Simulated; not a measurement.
# LaSe (Pm-3m): the volume at zero pressure

Aim: the volume at which the pressure of LaSe (Pm-3m) vanishes.

Computed with an electronic-structure code (DFT PBEsol, scalar-relativistic, plane waves, PAW, unless a step's input says otherwise).

**1. The system as given**

Symmetry: Pm-3m, No. 221, cubic system. Conventional cell: a = 3.714 Å, b = 3.714 Å, c = 3.714 Å, α = 90.00°, β = 90.00°, γ = 90.00°. Around La (site symmetry m-3m) lie 8 Se at 3.22 Å. Se (site symmetry m-3m) has 8 La at 3.22 Å as nearest neighbours.

Structure file:

```
CELL_PARAMETERS angstrom
3.71358 0.00000 0.00000
0.00000 3.71358 0.00000
0.00000 0.00000 3.71358
ATOMIC_POSITIONS crystal
La 0.00000 0.00000 0.00000
Se 0.50000 0.50000 0.50000
```

Starting moments: La 1.00 μB.

**2. First run, at the start cell**

The input, input.yaml:

```yaml
crystal:
  lattice:
    - [3.713578, 0.0, 0.0]
    - [0.0, 3.713578, 0.0]
    - [0.0, 0.0, 3.713578]
  atoms:
    - { symbol: La, position: [0.0, 0.0, 0.0], spin: 1.0 }
    - { symbol: Se, position: [0.5, 0.5, 0.5] }
basis:
  ecutwfc: 420
  ecutrho_ratio: 4
kpoints:
  mp_grid: { grid: [12, 12, 12] }
hamiltonian:
  xc: pbesol
scf:
  occupations: { method: gaussian, width: 0.05 }
output:
  forces: true
  stress: true
  eigenvalues: true
  populations: true
magnetization:
  spin_polarized: true
```

Run with:

```
$ dft run input.yaml --threads 2 --pin off --max-ram 5120MiB --backend cpu --events-out ev --progress --plain --runs-dir out
```

Output:

```text
Warning: RAYON_NUM_THREADS=2 ignored (pool sized by the plan → 2); use --threads N
La: projections on atomic orbitals take those of the free atom [Kr 4d10] 4f0 5s2 5p6 5d1 6s2, of charge +0.00 (hamiltonian.pseudopotentials.projection_atoms); the dataset's partial waves leave at most 1.9e-5 of an orbital's norm unspanned inside its sphere
Engine: dft, x86_64-unknown-linux-gnu
Pseudopotentials: kind: paw
Pseudopotential: La, paw, valence charge 11, recommended cutoff 420 eV (normal), La.paw
Pseudopotential: Se, paw, valence charge 16, recommended cutoff 420 eV (normal), Se.paw
Functional definition: PBEsol
  exchange = pbesol_x
  correlation = pbesol_c
Crystal: 2 atoms, lattice volume = 51.213 Å³
Basis set: ecut = 420 eV, 1021 PW (Γ), exchange–correlation on 50×50×50 points (8 copies of the dense FFT grid, shifted against one another)
Bands: 18, of which v1, the nominal top of the filled ones, is band 14 counted from 1 (13 counted from 0)
Symmetry: 48 space group operations
Space group: Pm-3m (ITA 221), of the structure as read, at distance tolerance 3.7e-5 Å
Magnetic group: BNS 221.92 (UNI 1594), of the structure as read, at distance tolerance 3.7e-5 Å
k-points: 84 of 1728
Non-local potential: La, projectors of the file, l = 0: 3, l = 1: 2, l = 2: 2, l = 3: 3
Non-local potential: Se, projectors of the file, l = 0: 2, l = 1: 2, l = 2: 3, l = 3: 1
PAW form: soft (Blöchl's): semilocal exchange-correlation on the pseudo side does not see the compensation charge
PAW frozen core: La, regenerated for the run's functional, and the local potential with it (the file was generated under x = pbe(κ = 0.804, μ = 0.2195149727645171), c = pbe(β = 0.06672455060314922))
PAW frozen core: Se, regenerated for the run's functional, and the local potential with it (the file was generated under x = pbe(κ = 0.804, μ = 0.2195149727645171), c = pbe(β = 0.06672455060314922))
PAW one-centre angular grid: La, 590 points (default); XC on 64 Gauss nodes
PAW one-centre angular grid: Se, 590 points (default); XC on 64 Gauss nodes
Initial density: superposition of atomic densities (chi_scale 0.1, normalization cell, long waves kept (reshape's long-wave potential 0.00 eV rms))
Starting moments: Σ|m| = 1 μB on 1 of 2 sites
Initial wavefunctions: pseudopotential atomic-orbital guess
Functional: x = pbesol(κ = 0.804, μ = 0.12345679012345678), c = pbesol(β = 0.046)
SCF iter   1: F=—  HF=-11590.505436 eV  |F-HF|=—  |Δ(HF+E_count)|=         —  Δρ=3.90e-2 (↑3.62e-2 ↓3.90e-2)  dr2=6.73e0  dr2_m=2.13e-2  M=0.488 μB ∫|m|=0.565 μB  β_m=0.30  ethr=3.10e-3  ⟨swp⟩=4.4  Hψ=11327  notcnv=0
Mixer restart at iter 1: flushing history
preconditioner: auto → Kerker (q_TF=auto, 2.452 Å⁻¹)  [metal: Δε(μ)=0.010 eV  Ē_g=10.013 eV  σ=0.050 eV  W_gap=0.12  n_scr=18 (ndim 8)  ℏωp=20.1 eV  f_vac=0.000  D(μ)=3.18/eV (n_scr^D=26)]
spin=Collinear: Kerker preconditioning applied to the charge; magnetization (m = ρ↑ − ρ↓) channel mixes plain (no charge-response kernel on spin).
SCF iter   2: F=—  HF=-11589.657919 eV  |F-HF|=—  |Δ(HF+E_count)|=   8.48e-1  Δρ=2.30e-2 (↑2.08e-2 ↓2.30e-2)  dr2=1.98e0  dr2_m=2.27e-2  M=0.418 μB ∫|m|=0.476 μB  β_m=0.43  ethr=3.10e-3  ⟨swp⟩=3.5  Hψ=7020  notcnv=0  defer=48
SCF iter   3: F=—  HF=-11589.234134 eV  |F-HF|=—  |Δ(HF+E_count)|=   4.24e-1  Δρ=1.03e-2 (↑9.10e-3 ↓1.03e-2)  dr2=3.30e-1  dr2_m=4.19e-3  M=0.374 μB ∫|m|=0.412 μB  β_m=0.54  ethr=3.10e-3  ⟨swp⟩=2.8  Hψ=5015  notcnv=0  defer=48
SCF iter   4: F=—  HF=-11589.096610 eV  |F-HF|=—  |Δ(HF+E_count)|=   1.38e-1  Δρ=2.99e-3 (↑2.84e-3 ↓2.99e-3)  dr2=8.93e-3  dr2_m=1.83e-4  M=0.327 μB ∫|m|=0.349 μB  β_m=0.65  ethr=1.22e-3  ⟨swp⟩=3.0  Hψ=5571  notcnv=0  defer=49
SCF iter   5: F=—  HF=-11589.097936 eV  |F-HF|=—  |Δ(HF+E_count)|=   1.33e-3  Δρ=1.15e-3 (↑1.09e-3 ↓1.15e-3)  dr2=1.43e-3  dr2_m=1.26e-4  M=0.296 μB ∫|m|=0.314 μB  β_m=0.70  ethr=3.31e-5  ⟨swp⟩=2.6  Hψ=6000  notcnv=0  defer=54
SCF iter   6: F=—  HF=-11589.098884 eV  |F-HF|=—  |Δ(HF+E_count)|=   9.49e-4  Δρ=6.71e-4 (↑5.28e-4 ↓6.71e-4)  dr2=1.50e-4  dr2_m=1.39e-4  M=0.258 μB ∫|m|=0.274 μB  β_m=0.85  ethr=5.29e-6  ⟨swp⟩=2.5  Hψ=4998  notcnv=0  defer=54
SCF iter   7: F=—  HF=-11589.100144 eV  |F-HF|=—  |Δ(HF+E_count)|=   1.26e-3  Δρ=4.74e-4 (↑4.64e-4 ↓4.74e-4)  dr2=1.68e-5  dr2_m=9.95e-5  M=0.192 μB ∫|m|=0.203 μB  β_m=0.92  ethr=5.55e-7  ⟨swp⟩=2.6  Hψ=5882  notcnv=0  defer=54
SCF iter   8: F=—  HF=-11589.101226 eV  |F-HF|=—  |Δ(HF+E_count)|=   1.08e-3  Δρ=3.22e-4 (↑3.22e-4 ↓2.26e-4)  dr2=5.83e-5  dr2_m=2.81e-5  M=0.109 μB ∫|m|=0.115 μB  β_m=0.96  ethr=6.22e-8  ⟨swp⟩=3.4  Hψ=7309  notcnv=0  defer=54
SCF iter   9: F=—  HF=-11589.101510 eV  |F-HF|=—  |Δ(HF+E_count)|=   2.84e-4  Δρ=7.90e-5 (↑7.90e-5 ↓5.46e-5)  dr2=1.52e-5  dr2_m=3.17e-7  M=0.040 μB ∫|m|=0.042 μB  β_m=0.98  ethr=6.22e-8  ⟨swp⟩=3.1  Hψ=6040  notcnv=0  defer=51
SCF iter  10: F=—  HF=-11589.101508 eV  |F-HF|=—  |Δ(HF+E_count)|=   2.55e-6  Δρ=2.62e-5 (↑2.62e-5 ↓1.86e-5)  dr2=4.26e-7  dr2_m=1.72e-7  M=0.036 μB ∫|m|=0.037 μB  β_m=0.99  ethr=5.63e-8  ⟨swp⟩=2.4  Hψ=4565  notcnv=0  defer=51
SCF iter  11: F=—  HF=-11589.101511 eV  |F-HF|=—  |Δ(HF+E_count)|=   3.11e-6  Δρ=1.09e-5 (↑1.09e-5 ↓8.63e-6)  dr2=2.45e-8  dr2_m=4.01e-8  M=0.028 μB ∫|m|=0.029 μB  β_m=1.00  ethr=1.58e-9  ⟨swp⟩=3.3  Hψ=6257  notcnv=0  defer=52
SCF iter  12: F=—  HF=-11589.101512 eV  |F-HF|=—  |Δ(HF+E_count)|=   8.91e-7  Δρ=8.84e-6 (↑8.84e-6 ↓6.29e-6)  dr2=1.89e-8  dr2_m=2.37e-8  M=0.025 μB ∫|m|=0.026 μB  β_m=1.00  ethr=9.06e-11  ⟨swp⟩=3.1  Hψ=6112  notcnv=0  defer=51
SCF iter  13: F=—  HF=-11589.101513 eV  |F-HF|=—  |Δ(HF+E_count)|=   1.52e-6  Δρ=3.35e-6 (↑3.35e-6 ↓2.75e-6)  dr2=2.29e-9  dr2_m=3.95e-9  M=0.015 μB ∫|m|=0.015 μB  β_m=1.00  ethr=6.99e-11  ⟨swp⟩=4.1  Hψ=7096  notcnv=0  defer=49
SCF iter  14: F=—  HF=-11589.101514 eV  |F-HF|=—  |Δ(HF+E_count)|=   3.36e-7  Δρ=2.02e-6 (↑2.02e-6 ↓1.58e-6)  dr2=1.06e-9  dr2_m=1.32e-9  M=0.010 μB ∫|m|=0.010 μB  β_m=1.00  ethr=8.49e-12  ⟨swp⟩=4.3  Hψ=7581  notcnv=0  defer=49
SCF iter  15: F=—  HF=-11589.101514 eV  |F-HF|=—  |Δ(HF+E_count)|=   2.12e-7  Δρ=7.32e-7 (↑7.32e-7 ↓5.67e-7)  dr2=2.17e-10  dr2_m=1.51e-10  M=0.004 μB ∫|m|=0.004 μB  β_m=1.00  ethr=3.94e-12  ⟨swp⟩=4.1  Hψ=8270  notcnv=0  defer=49
SCF iter  16: F=-11589.101514 eV  HF=-11589.101514 eV  |F-HF|=2.55e-11  |Δ(HF+E_count)|=   2.40e-8  Δρ=3.54e-7 (↑3.54e-7 ↓2.34e-7)  dr2=6.82e-11  dr2_m=2.66e-11  M=0.002 μB ∫|m|=0.002 μB  ethr=1.00e-12  ⟨swp⟩=3.9  Hψ=13974  notcnv=0
SCF 1 converged in 16 iterations: F = -11589.101514 eV  dr2 = 6.82e-11
the search or the solves at the SCF's close seem to have found levels that the self-consistency loop had missed (the run counts 4). By its estimate they hold under 1e-12 electrons; where the run keeps them, the occupations were computed again with them
SCF converged after 16 iterations
Magnetization: 0.0019 μB (13.5010 up, 13.4990 down)
Absolute magnetization: 0.0020 μB (∫|ρ↑−ρ↓|, with the PAW one-centre terms)
Spin contamination: 0.0000 ħ² per cell (⟨S²⟩ above its minimum at these occupations)
Per-site moments (μB) at R_I (Å): [(0.0009265974448750695, 1.326621815860691), (1.7419949210883834e-5, 1.326621815860691)]
Free energy (F): -11589.101514 eV
Harris-Foulkes:  -11589.101514 eV  (|F-HF|=2.55e-11)
Internal energy: -11589.098916 eV  (E = F + TS)
E sigma→0 (E₀):  -11589.100215 eV
Entropy (-TS):   -0.002598 eV (-1.299 meV/atom)
Fermi energy:    13.112327 eV
--- Per-component energies (eV) ---
  E_band       = -344.480041
  E_kinetic    = 312.949173
  E_local      = -2625.698087  (includes V_loc(G=0)·N_el)
  E_nonlocal   = -496.062248
  E_hartree    = 1279.446722
  E_xc         = -243.208560
  E_vxc        = -247.438719  (∫ρ·V_xc dr)
  E_paw        = -7196.579581  (= ΣΔE_a)
  E_vpaw       = 152.877302  (= ΣTr[D̂ρ^β])
  E_aug_tail   = -0.000637  (compensation charges beyond the density's cutoff)
  E_ewald      = -2621.123659
  E_core_change = 1.177960  (= ΣΔE_core)
  E_smearing   = -0.002598  (= −TS)
  E_closure    = -0.000000  (closes the sum)
  Σ components = -11589.101514   (vs F -11589.101514, Δ=0.00e0)
--- Forces (eV/Å), atoms counted from 1 ---
  atom   1  La     0.00000000     0.00000000     0.00000000
  atom   2  Se     0.00000000     0.00000000     0.00000000
  max |Σ_I F_I| component: 1.48e-30 eV/Å
--- Stress (GPa, compression-positive) ---
       -3.548122       0.000000       0.000000
        0.000000      -3.548122       0.000000
        0.000000       0.000000      -3.548122
  P = ⅓ Tr σ = -3.5481 GPa (-35.481 kbar)
--- Band table (eV; the first three rows and the last of 168) ---
  k-point 0 ↑: bands = ["-35.0444", "-35.0444", "-35.0444", "-35.0410", "-35.0410", "-20.0919", "-3.4384", "-3.4384", "-3.4384", "-0.9170", "11.0311", "11.0311", "11.0311", "11.6312", "11.6312", "14.5372", "14.5372", "14.5372"]
  k-point 1 ↑: bands = ["-35.0444", "-35.0444", "-35.0444", "-35.0410", "-35.0410", "-20.0865", "-3.5501", "-3.4308", "-3.4308", "-0.8125", "10.4886", "10.9782", "10.9782", "11.6784", "12.0396", "14.5176", "14.5363", "14.5363"]
  k-point 2 ↑: bands = ["-35.0444", "-35.0444", "-35.0444", "-35.0410", "-35.0408", "-20.0716", "-3.8217", "-3.4101", "-3.4101", "-0.5547", "9.6134", "10.8335", "10.8335", "11.8156", "12.7146", "14.4570", "14.5350", "14.5350"]
  k-point 83 ↓: bands = ["-35.0448", "-35.0448", "-35.0448", "-35.0397", "-35.0397", "-19.8613", "-4.0263", "-4.0263", "-4.0263", "0.2579", "7.5956", "7.5956", "7.5956", "14.5778", "14.5778", "14.5778", "14.8059", "14.8505"]
--- Löwdin populations: 2 sites ---
  site symbol       q [e]    m [muB]
     0     La     10.7864     0.0019
     1     Se     16.1710    -0.0000
  spilling = 0.001579 (of n_electrons = 27.000000)
```

It took 20 s on 2 threads of Intel Xeon at 2.50GHz (Skylake/Cascade Lake), shared host; peak memory 0.48 GiB.

Read off: volume 25.606 Å³/atom, pressure -3.55 GPa, no gap, no moment left.

**3. Next volume, run 2**

Edit input.yaml of step 2 so:

```diff
@@ -2,7 +2,7 @@
   lattice:
-    - [3.713578, 0.0, 0.0]
-    - [0.0, 3.713578, 0.0]
-    - [0.0, 0.0, 3.713578]
+    - [3.6840635438, 0.0, 0.0]
+    - [0.0, 3.6840635438, 0.0]
+    - [0.0, 0.0, 3.6840635438]
   atoms:
-    - { symbol: La, position: [0.0, 0.0, 0.0], spin: 1.0 }
+    - { symbol: La, position: [0.0, 0.0, 0.0], spin: 0.05 }
     - { symbol: Se, position: [0.5, 0.5, 0.5] }
```

Run with:

```
$ dft run input.yaml --threads 2 --pin off --max-ram 5120MiB --backend cpu --events-out ev --progress --plain --runs-dir out
```

Output:

```text
Warning: where an SCF of this run starts from atoms to list the orders of its open shells, La (site 0, from 0) starts with 0.13 μB on its 4f shell, in the place of the 0.05 μB that the deck gives it: an open f shell starts with all that it can hold by Hund's first rule. To start from spheres of the given moment, type scf.initial_density.shell_occupations: []
Warning: RAYON_NUM_THREADS=2 ignored (pool sized by the plan → 2); use --threads N
La: projections on atomic orbitals take those of the free atom [Kr 4d10] 4f0 5s2 5p6 5d1 6s2, of charge +0.00 (hamiltonian.pseudopotentials.projection_atoms); the dataset's partial waves leave at most 1.9e-5 of an orbital's norm unspanned inside its sphere
[... 7 set-up lines as earlier in the session ...]
Crystal: 2 atoms, lattice volume = 50.001 Å³
Basis set: ecut = 420 eV, 949 PW (Γ), exchange–correlation on 50×50×50 points (8 copies of the dense FFT grid, shifted against one another)
Bands: 18, of which v1, the nominal top of the filled ones, is band 14 counted from 1 (13 counted from 0)
[... 2 set-up lines as earlier in the session ...]
Magnetic group: BNS 221.92 (UNI 1594), of the structure as read, at distance tolerance 3.7e-5 Å
k-points: 84 of 1728
[... 8 set-up lines as earlier in the session ...]
Starting moments: Σ|m| = 0.05 μB on 1 of 2 sites
[... 2 set-up lines as earlier in the session ...]
SCF iter   1: F=—  HF=-11590.499702 eV  |F-HF|=—  |Δ(HF+E_count)|=         —  Δρ=3.90e-2 (↑3.47e-2 ↓3.90e-2)  dr2=6.39e0  dr2_m=1.08e-2  M=0.043 μB ∫|m|=0.054 μB  β_m=0.30  ethr=3.10e-3  ⟨swp⟩=4.4  Hψ=11558  notcnv=0
Mixer restart at iter 1: flushing history
preconditioner: auto → Kerker (q_TF=auto, 2.462 Å⁻¹)  [metal: Δε(μ)=0.005 eV  Ē_g=10.076 eV  σ=0.050 eV  W_gap=0.05  n_scr=18 (ndim 8)  ℏωp=20.3 eV  f_vac=0.000  D(μ)=2.24/eV (n_scr^D=18)]
spin=Collinear: Kerker preconditioning applied to the charge; magnetization (m = ρ↑ − ρ↓) channel mixes plain (no charge-response kernel on spin).
SCF iter   2: F=—  HF=-11589.694161 eV  |F-HF|=—  |Δ(HF+E_count)|=   8.06e-1  Δρ=2.20e-2 (↑2.13e-2 ↓2.20e-2)  dr2=1.99e0  dr2_m=8.54e-3  M=0.029 μB ∫|m|=0.033 μB  β_m=0.44  ethr=3.10e-3  ⟨swp⟩=3.3  Hψ=6601  notcnv=0  defer=39
SCF iter   3: F=—  HF=-11589.252412 eV  |F-HF|=—  |Δ(HF+E_count)|=   4.42e-1  Δρ=9.16e-3 (↑9.16e-3 ↓9.14e-3)  dr2=3.01e-1  dr2_m=1.08e-3  M=0.023 μB ∫|m|=0.025 μB  β_m=0.55  ethr=3.10e-3  ⟨swp⟩=2.9  Hψ=5049  notcnv=0  defer=40
SCF iter   4: F=—  HF=-11589.121211 eV  |F-HF|=—  |Δ(HF+E_count)|=   1.31e-1  Δρ=2.77e-3 (↑2.74e-3 ↓2.77e-3)  dr2=7.95e-3  dr2_m=2.38e-5  M=0.021 μB ∫|m|=0.022 μB  β_m=0.66  ethr=1.12e-3  ⟨swp⟩=3.0  Hψ=5636  notcnv=0  defer=43
SCF iter   5: F=—  HF=-11589.122366 eV  |F-HF|=—  |Δ(HF+E_count)|=   1.16e-3  Δρ=9.96e-4 (↑9.96e-4 ↓9.78e-4)  dr2=1.36e-3  dr2_m=6.27e-6  M=0.021 μB ∫|m|=0.022 μB  β_m=0.70  ethr=2.95e-5  ⟨swp⟩=2.5  Hψ=6250  notcnv=0  defer=51
SCF iter   6: F=—  HF=-11589.122546 eV  |F-HF|=—  |Δ(HF+E_count)|=   1.80e-4  Δρ=2.60e-4 (↑2.59e-4 ↓2.60e-4)  dr2=1.56e-4  dr2_m=5.23e-9  M=0.021 μB ∫|m|=0.022 μB  β_m=0.85  ethr=5.03e-6  ⟨swp⟩=2.3  Hψ=4444  notcnv=0  defer=51
SCF iter   7: F=—  HF=-11589.122518 eV  |F-HF|=—  |Δ(HF+E_count)|=   2.85e-5  Δρ=3.90e-5 (↑3.66e-5 ↓3.90e-5)  dr2=6.48e-6  dr2_m=6.16e-9  M=0.021 μB ∫|m|=0.021 μB  β_m=0.93  ethr=5.78e-7  ⟨swp⟩=2.5  Hψ=4937  notcnv=0  defer=51
SCF iter   8: F=—  HF=-11589.122512 eV  |F-HF|=—  |Δ(HF+E_count)|=   5.72e-6  Δρ=7.02e-6 (↑7.02e-6 ↓6.95e-6)  dr2=5.59e-8  dr2_m=5.97e-9  M=0.020 μB ∫|m|=0.021 μB  β_m=0.96  ethr=2.40e-8  ⟨swp⟩=2.0  Hψ=5340  notcnv=0  defer=51
SCF iter   9: F=—  HF=-11589.122512 eV  |F-HF|=—  |Δ(HF+E_count)|=   2.57e-8  Δρ=3.86e-6 (↑3.86e-6 ↓3.49e-6)  dr2=8.58e-10  dr2_m=5.81e-9  M=0.020 μB ∫|m|=0.021 μB  β_m=0.98  ethr=2.07e-10  ⟨swp⟩=2.1  Hψ=5393  notcnv=0  defer=52
SCF iter  10: F=—  HF=-11589.122512 eV  |F-HF|=—  |Δ(HF+E_count)|=   3.65e-8  Δρ=3.54e-6 (↑3.39e-6 ↓3.54e-6)  dr2=1.55e-10  dr2_m=5.48e-9  M=0.020 μB ∫|m|=0.021 μB  β_m=0.99  ethr=3.18e-12  ⟨swp⟩=2.8  Hψ=5899  notcnv=0  defer=52
SCF iter  11: F=—  HF=-11589.122512 eV  |F-HF|=—  |Δ(HF+E_count)|=   4.74e-8  Δρ=3.34e-6 (↑3.27e-6 ↓3.34e-6)  dr2=1.98e-11  dr2_m=5.00e-9  M=0.019 μB ∫|m|=0.020 μB  β_m=1.00  ethr=1.00e-12  ⟨swp⟩=3.0  Hψ=6004  notcnv=0  defer=51
SCF iter  12: F=—  HF=-11589.122513 eV  |F-HF|=—  |Δ(HF+E_count)|=   5.07e-7  Δρ=1.60e-6 (↑1.60e-6 ↓1.57e-6)  dr2=2.10e-10  dr2_m=1.08e-9  M=0.013 μB ∫|m|=0.013 μB  β_m=1.00  ethr=1.00e-12  ⟨swp⟩=4.3  Hψ=8676  notcnv=0  defer=51
SCF iter  13: F=—  HF=-11589.122513 eV  |F-HF|=—  |Δ(HF+E_count)|=   1.89e-7  Δρ=8.57e-7 (↑8.57e-7 ↓7.05e-7)  dr2=2.21e-10  dr2_m=2.21e-10  M=0.007 μB ∫|m|=0.007 μB  β_m=1.00  ethr=1.00e-12  ⟨swp⟩=4.2  Hψ=8541  notcnv=0  defer=51
SCF iter  14: F=—  HF=-11589.122513 eV  |F-HF|=—  |Δ(HF+E_count)|=   5.42e-8  Δρ=4.17e-7 (↑4.17e-7 ↓2.75e-7)  dr2=1.48e-10  dr2_m=3.09e-11  M=0.003 μB ∫|m|=0.003 μB  β_m=1.00  ethr=1.00e-12  ⟨swp⟩=4.0  Hψ=15996  notcnv=0
SCF iter  15: F=-11589.122513 eV  HF=-11589.122513 eV  |F-HF|=1.09e-11  |Δ(HF+E_count)|=   1.40e-8  Δρ=1.55e-7 (↑1.55e-7 ↓1.05e-7)  dr2=2.90e-11  dr2_m=2.72e-12  M=0.001 μB ∫|m|=0.001 μB  ethr=1.00e-12  ⟨swp⟩=5.8  Hψ=13074  notcnv=0
SCF 1 converged in 15 iterations: F = -11589.122513 eV  dr2 = 2.90e-11
SCF converged after 15 iterations
Magnetization: 0.0010 μB (13.5005 up, 13.4995 down)
Absolute magnetization: 0.0011 μB (∫|ρ↑−ρ↓|, with the PAW one-centre terms)
Spin contamination: 0.0000 ħ² per cell (⟨S²⟩ above its minimum at these occupations)
Per-site moments (μB) at R_I (Å): [(0.0004916428028484537, 1.3160782049608564), (1.4883490127428594e-5, 1.3160782049608564)]
Free energy (F): -11589.122513 eV
Harris-Foulkes:  -11589.122513 eV  (|F-HF|=1.09e-11)
Internal energy: -11589.119868 eV  (E = F + TS)
E sigma→0 (E₀):  -11589.121190 eV
Entropy (-TS):   -0.002645 eV (-1.323 meV/atom)
Fermi energy:    13.481011 eV
--- Per-component energies (eV) ---
  E_band       = -334.700422
  E_kinetic    = 313.966014
  E_local      = -2594.148423  (includes V_loc(G=0)·N_el)
  E_nonlocal   = -496.096841
  E_hartree    = 1268.314575
  E_xc         = -243.676480
  E_vxc        = -248.056451  (∫ρ·V_xc dr)
  E_paw        = -7196.533567  (= ΣΔE_a)
  E_vpaw       = 153.006930  (= ΣTr[D̂ρ^β])
  E_aug_tail   = -0.000613  (compensation charges beyond the density's cutoff)
  E_ewald      = -2642.122493
  E_core_change = 1.177960  (= ΣΔE_core)
  E_smearing   = -0.002645  (= −TS)
  E_closure    = -0.000000  (closes the sum)
  Σ components = -11589.122513   (vs F -11589.122513, Δ=0.00e0)
--- Forces (eV/Å), atoms counted from 1 ---
  atom   1  La    -0.00000000     0.00000000    -0.00000000
  atom   2  Se     0.00000000    -0.00000000    -0.00000000
  max |Σ_I F_I| component: 1.91e-30 eV/Å
--- Stress (GPa, compression-positive) ---
       -1.971596       0.000000       0.000000
        0.000000      -1.971596       0.000000
        0.000000       0.000000      -1.971596
  P = ⅓ Tr σ = -1.9716 GPa (-19.716 kbar)
--- Band table (eV; the first three rows and the last of 168) ---
  k-point 0 ↑: bands = ["-34.6901", "-34.6901", "-34.6901", "-34.6866", "-34.6866", "-19.6731", "-3.0066", "-3.0066", "-3.0066", "-0.6284", "11.4064", "11.4064", "11.4064", "11.9367", "11.9367", "14.9710", "14.9710", "14.9710"]
  k-point 1 ↑: bands = ["-34.6901", "-34.6901", "-34.6901", "-34.6866", "-34.6865", "-19.6671", "-3.1324", "-2.9983", "-2.9983", "-0.5113", "10.8442", "11.3500", "11.3500", "11.9851", "12.3682", "14.9499", "14.9696", "14.9696"]
  k-point 2 ↑: bands = ["-34.6902", "-34.6902", "-34.6901", "-34.6866", "-34.6863", "-19.6506", "-3.4328", "-2.9756", "-2.9756", "-0.2282", "9.9553", "11.1958", "11.1958", "12.1264", "13.0639", "14.8841", "14.9674", "14.9674"]
  k-point 83 ↓: bands = ["-34.6906", "-34.6906", "-34.6906", "-34.6851", "-34.6851", "-19.4184", "-3.6350", "-3.6350", "-3.6350", "0.5969", "7.8424", "7.8424", "7.8424", "15.0194", "15.0194", "15.0194", "15.2626", "15.3031"]
--- Löwdin populations: 2 sites ---
  site symbol       q [e]    m [muB]
     0     La     10.8125     0.0010
     1     Se     16.1448    -0.0000
  spilling = 0.001579 (of n_electrons = 27.000000)
```

Run time: 16 s. Hardware: 2 threads of Intel Xeon at 2.50GHz (Skylake/Cascade Lake), shared host; peak memory 0.47 GiB.

Read off: volume 25.001 Å³/atom, pressure -1.97 GPa, a metal on this mesh, no moment left.

(Part 1 of 2 ends here.)
